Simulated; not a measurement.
# C6H5F3Hf: single points with varied inputs, part 2 of 2

Gaussian basis; the settings change from run to run. Earlier steps stand in the parts before.

## 8. RPBE/def2-mTZVPP

Set apart from the defaults: unrestricted orbitals, atoms shaken by 0.08 Å, D3(BJ) with three-body dispersion.

in.yaml reads:

```yaml
crystal:
  periodic: [false, false, false]
  atoms:
    - {symbol: F, position_ang: [-3.047073, -1.957591, 0.901298]}
    - {symbol: Hf, position_ang: [-2.579934, -0.964412, -0.425609]}
    - {symbol: F, position_ang: [-2.508384, -1.953138, -2.082869]}
    - {symbol: F, position_ang: [-3.629022, 0.598832, -0.722029]}
    - {symbol: C, position_ang: [-0.500368, -0.160291, 0.056261]}
    - {symbol: C, position_ang: [0.239190, 0.471045, -1.204358]}
    - {symbol: C, position_ang: [1.513561, 1.072615, -0.673107]}
    - {symbol: C, position_ang: [2.125161, 0.674539, 0.437790]}
    - {symbol: C, position_ang: [1.441298, -0.072310, 1.399646]}
    - {symbol: C, position_ang: [0.203347, -0.434603, 1.202279]}
    - {symbol: H, position_ang: [-0.300878, 0.943248, -1.940049]}
    - {symbol: H, position_ang: [2.016830, 1.711438, -1.329664]}
    - {symbol: H, position_ang: [3.005213, 1.190834, 0.565419]}
    - {symbol: H, position_ang: [1.840296, -0.387999, 2.260571]}
    - {symbol: H, position_ang: [-0.382222, -1.034464, 1.770612]}
basis:
  gaussian: {orbitals: def2-mTZVPP}
magnetization: {spin_polarized: true, initial_magnetization: 0}
hamiltonian: {xc: {name: RPBE}, dispersion: d3bjatm}
```

Launch:

```
$ dft run in.yaml --threads 4 --pin off --events-out ev --progress --plain --max-ram 66560MiB --backend cpu
```

Output:

```text
Functional definition: RPBE
  name "RPBE"
  cite "Hammer, Hansen & Nørskov, Phys. Rev. B 59, 7413 (1999) doi:10.1103/PhysRevB.59.7413"
  cite "Perdew, Burke & Ernzerhof, Phys. Rev. Lett. 77, 3865 (1996) doi:10.1103/PhysRevLett.77.3865"
  parameter kappa = 0.804
  parameter beta = 0.06672455060314922
  exchange = rpbe_x(kappa = kappa, mu = beta*pi^2/3)
  correlation = pbe_c(beta = beta)
2178 factors; their error is unknown
mean field evaluation 1: about -15749.0840 eV, gradient 7.3e1 eV
mean field evaluation 2: about -15543.4297 eV, gradient 2.2e2 eV
mean field evaluation 4: about -15769.4363 eV, gradient 1.8e1 eV
mean field evaluation 8: about -15771.0616 eV, gradient 6.5e-1 eV
mean field evaluation 16: about -15771.0213 eV, gradient 7.1e-3 eV
mean field -15771.02133562 eV, -579.5743441020 hartree, gradient 5.8e-5 eV, S^2 0.000000; 0 other end points of the search recorded, 0 dependent functions left out
reference -15771.02138958 eV, -579.5743460847 hartree; 40, 40 occupied and 207, 207 virtual orbitals, 2178 factors
Total energy: -15773.44495781 eV, -579.6634105745 hartree
```

Wall time 6 s (4 threads of AMD EPYC 7R13, shared host); peak memory 0.86 GiB.

⟨S²⟩ 0.000.

## 9. PBEsol/def2-TZVPP

This run has charge +1, multiplicity 2, D3(BJ) with three-body dispersion.

in.yaml reads:

```yaml
crystal:
  periodic: [false, false, false]
  atoms:
    - {symbol: F, position_ang: [-3.051986, -1.850973, 1.025988]}
    - {symbol: Hf, position_ang: [-2.518264, -0.857016, -0.506409]}
    - {symbol: F, position_ang: [-2.441252, -1.919423, -2.082235]}
    - {symbol: F, position_ang: [-3.588661, 0.689163, -0.791856]}
    - {symbol: C, position_ang: [-0.475869, -0.163475, -0.091247]}
    - {symbol: C, position_ang: [0.224873, 0.616926, -1.020117]}
    - {symbol: C, position_ang: [1.514392, 1.057966, -0.766465]}
    - {symbol: C, position_ang: [2.134301, 0.725551, 0.429748]}
    - {symbol: C, position_ang: [1.464333, -0.045705, 1.367883]}
    - {symbol: C, position_ang: [0.174129, -0.484082, 1.108250]}
    - {symbol: H, position_ang: [-0.235197, 0.893453, -1.966214]}
    - {symbol: H, position_ang: [2.037316, 1.660960, -1.500362]}
    - {symbol: H, position_ang: [3.142815, 1.069078, 0.630865]}
    - {symbol: H, position_ang: [1.948386, -0.305513, 2.302743]}
    - {symbol: H, position_ang: [-0.329326, -1.086921, 1.859447]}
basis:
  gaussian: {orbitals: def2-TZVPP}
total_charge: 1
magnetization: {spin_polarized: true, initial_magnetization: 1}
hamiltonian: {xc: {name: PBEsol}, dispersion: d3bjatm}
```

Launch:

```
$ dft run in.yaml --threads 4 --pin off --events-out ev --progress --plain --max-ram 66560MiB --backend cuda --devices 0, --max-vram 37GiB
```

Output:

```text
Functional definition: PBEsol
  name "PBEsol"
  cite "Perdew et al., Phys. Rev. Lett. 100, 136406 (2008) doi:10.1103/PhysRevLett.100.136406"
  cite "Perdew, Burke & Ernzerhof, Phys. Rev. Lett. 77, 3865 (1996) doi:10.1103/PhysRevLett.77.3865"
  parent pbesol
  exchange = pbesol_x
  correlation = pbesol_c
2201 factors; their error is unknown
mean field evaluation 1: about -15669.9436 eV, gradient 8.4e1 eV
mean field evaluation 2: about -15512.2798 eV, gradient 2.3e2 eV
mean field evaluation 4: about -15689.1295 eV, gradient 3.9e1 eV
mean field evaluation 8: about -15695.1379 eV, gradient 1.3e1 eV
mean field evaluation 16: about -15696.2251 eV, gradient 4.0e0 eV
mean field evaluation 32: about -15696.2699 eV, gradient 1.2e-4 eV
mean field evaluation 64: about -15696.2696 eV, gradient 3.3e-3 eV
mean field -15696.26985742 eV, -576.8272779463 hartree, gradient 9.0e-6 eV, S^2 0.753515; 6 other end points of the search recorded, 0 dependent functions left out
reference -15696.26991164 eV, -576.8272799390 hartree; 40, 39 occupied and 365, 366 virtual orbitals, 2201 factors
Total energy: -15696.46121159 eV, -576.8343100822 hartree
```

Wall time 29 s (1 × H100 (card shared with other runs) with 4 threads of AMD EPYC 7R13, shared host); peak host memory 1 GiB.

⟨S²⟩ 0.754.

## 10. wPBEh/def2-TZVPP

This run has unrestricted orbitals, a grid of angular degree 23, finite nuclei, the search for lower states set to full.

Changes to in.yaml since step 9:

```diff
@@ -19,5 +19,6 @@
 basis:
-  gaussian: {orbitals: def2-TZVPP}
-total_charge: 1
-magnetization: {spin_polarized: true, initial_magnetization: 1}
-hamiltonian: {xc: {name: PBEsol}, dispersion: d3bjatm}
+  gaussian: {orbitals: def2-TZVPP, final_grid: {core_spheres: 8, valence_spheres: 7, degree: 23}, nuclear_model: gaussian}
+magnetization: {spin_polarized: true, initial_magnetization: 0}
+hamiltonian: {xc: {name: wPBEh}}
+scf: {lower_state_search: full}
+output: {forces: true}
```

Launched as before.

Output:

```text
Functional definition: wPBEh
  name "wPBEh"
  cite "Heyd, Scuseria & Ernzerhof, J. Chem. Phys. 118, 8207 (2003) doi:10.1063/1.1564060"
  cite "Krukau, Vydrov, Izmaylov & Scuseria, J. Chem. Phys. 125, 224106 (2006) doi:10.1063/1.2404663"
  cite "Heyd & Scuseria, J. Chem. Phys. 120, 7274 (2004) doi:10.1063/1.1668634"
  cite "Ernzerhof & Perdew, J. Chem. Phys. 109, 3313 (1998) doi:10.1063/1.476928"
  cite "Perdew, Burke & Ernzerhof, Phys. Rev. Lett. 77, 3865 (1996) doi:10.1103/PhysRevLett.77.3865"
  parent pbe
  parameter a = 0.25
  parameter omega = 0.11/bohr
  exchange = wpbe_x - a*pbe_x_sr(omega) + a*exact_x_sr(omega)
  correlation = pbe_c
2247 factors; their error is unknown
154 factors; integrals over basis functions are off by at most 2.8e-7 eV
mean field evaluation 1: about -15742.1361 eV, gradient 6.6e1 eV
mean field evaluation 2: about -15673.2567 eV, gradient 1.5e2 eV
mean field evaluation 4: about -15759.5515 eV, gradient 5.4e0 eV
mean field evaluation 8: about -15759.6892 eV, gradient 4.0e-1 eV
mean field evaluation 16: about -15759.7353 eV, gradient 9.3e-3 eV
mean field evaluation 32: about -15733.1146 eV, gradient 5.6e1 eV
mean field evaluation 64: about -15759.7347 eV, gradient 4.6e-1 eV
mean field evaluation 96: about -15759.7353 eV, gradient 2.1e-3 eV
mean field evaluation 128: about -15759.7353 eV, gradient 2.4e-4 eV
mean field evaluation 160: about -15730.4562 eV, gradient 8.6e1 eV
mean field -15759.73528189 eV, -579.1595892771 hartree, gradient 6.6e-5 eV, S^2 0.000000; 5 other end points of the search recorded, 0 dependent functions left out
the calculation of the forces begins
reference -15759.73533747 eV, -579.1595913198 hartree; 40, 40 occupied and 365, 365 virtual orbitals, 2247 factors
Total energy: -15759.73533747 eV, -579.1595913198 hartree
Atom 0 at    -3.051986    -1.850973     1.025988 Å, force    -0.002928    -0.002112     0.001240 eV/Å
Atom 1 at    -2.518264    -0.857016    -0.506409 Å, force    -0.089772    -0.029396    -0.016069 eV/Å
Atom 2 at    -2.441252    -1.919423    -2.082235 Å, force    -0.002810    -0.000787    -0.001765 eV/Å
Atom 3 at    -3.588661     0.689163    -0.791856 Å, force    -0.001924    -0.001712    -0.001279 eV/Å
Atom 4 at    -0.475869    -0.163475    -0.091247 Å, force     0.047089     0.016477     0.009322 eV/Å
Atom 5 at     0.224873     0.616926    -1.020117 Å, force    -0.005970     0.017214    -0.039927 eV/Å
Atom 6 at     1.514392     1.057966    -0.766465 Å, force     0.025758     0.024580    -0.025624 eV/Å
Atom 7 at     2.134301     0.725551     0.429748 Å, force     0.035518     0.011790     0.007711 eV/Å
Atom 8 at     1.464333    -0.045705     1.367883 Å, force     0.024171    -0.008099     0.036671 eV/Å
Atom 9 at     0.174129    -0.484082     1.108250 Å, force    -0.005485    -0.020425     0.035303 eV/Å
Atom 10 at    -0.235197     0.893453    -1.966214 Å, force     0.014084    -0.005805     0.023575 eV/Å
Atom 11 at     2.037316     1.660960    -1.500362 Å, force    -0.012349    -0.015472     0.019738 eV/Å
Atom 12 at     3.142815     1.069078     0.630865 Å, force    -0.026832    -0.008902    -0.005575 eV/Å
Atom 13 at     1.948386    -0.305513     2.302743 Å, force    -0.011105     0.007378    -0.024265 eV/Å
Atom 14 at    -0.329326    -1.086921     1.859447 Å, force     0.012554     0.015271    -0.019057 eV/Å
Dipole moment:     0.377445     0.122713     0.088339 e Å
```

Wall time 30 s (1 × H100 (card shared with other runs) with 4 threads of AMD EPYC 7R13, shared host); peak host memory 1.1 GiB.

Largest force 0.096 eV/Å, dipole 1.95 D, ⟨S²⟩ 0.000.

## 11. All runs side by side

| level | charge | multiplicity | geometry | functions | energy (eV) | time |
| --- | --- | --- | --- | --- | --- | --- |
| RPA/def2-mTZVPP | 0 | 1 | relaxed | 247 | -15746.660 | 19 s |
| r2SCAN0/def2-SVPD | 0 | 1 | relaxed | 264 | -15748.150 | 12 s |
| PBEsol/def2-SVPD | -1 | 2 | relaxed | 264 | -15689.832 | 21 s |
| CAM-B3LYP/def2-SVPD | 0 | 1 | relaxed | 264 | -15751.147 | 15 s |
| MP2/def2-mTZVPP | -1 | 2 | relaxed | 247 | -15733.052 | 1.9 min |
| r2SCANh/ANO-RCC-VTZP | 0 | 1 | relaxed | 444 | -424822.024 | 13 s |
| RPBE/def2-mTZVPP | 0 | 1 | shaken | 247 | -15773.445 | 6 s |
| PBEsol/def2-TZVPP | 1 | 2 | relaxed | 405 | -15696.461 | 29 s |
| wPBEh/def2-TZVPP | 0 | 1 | relaxed | 405 | -15759.735 | 30 s |

## 12. Outcome

The summary covers parts 1 to 2.

| quantity | value |
| --- | --- |
| runs | 9 |
| quickest | RPBE/def2-mTZVPP, 6 s |
| slowest | MP2/def2-mTZVPP, 1.9 min |
| spread of total energies, same state and geometry | 409075.4 eV |
| dipole, same state and geometry | 1.95 to 2.15 D |

In words: MP2/def2-mTZVPP took 19 times as long as RPBE/def2-mTZVPP. The jobs differ in tasks and options as well as level. Total energies at one charge and spin differ by 409075 eV between levels, so only differences within one level mean anything. Some of these runs are scalar-relativistic and others not, which shifts the totals of all-electron atoms past neon by eV; core potentials, where a basis has them, take the core out of the total altogether. At the PBE0-D4/def2-TZVP geometry and in the same state, runs without warnings or point charges leave forces up to 0.51 eV/Å (CAM-B3LYP/def2-SVPD). At that geometry and state the dipole changes by 10 % between the lowest and highest value.
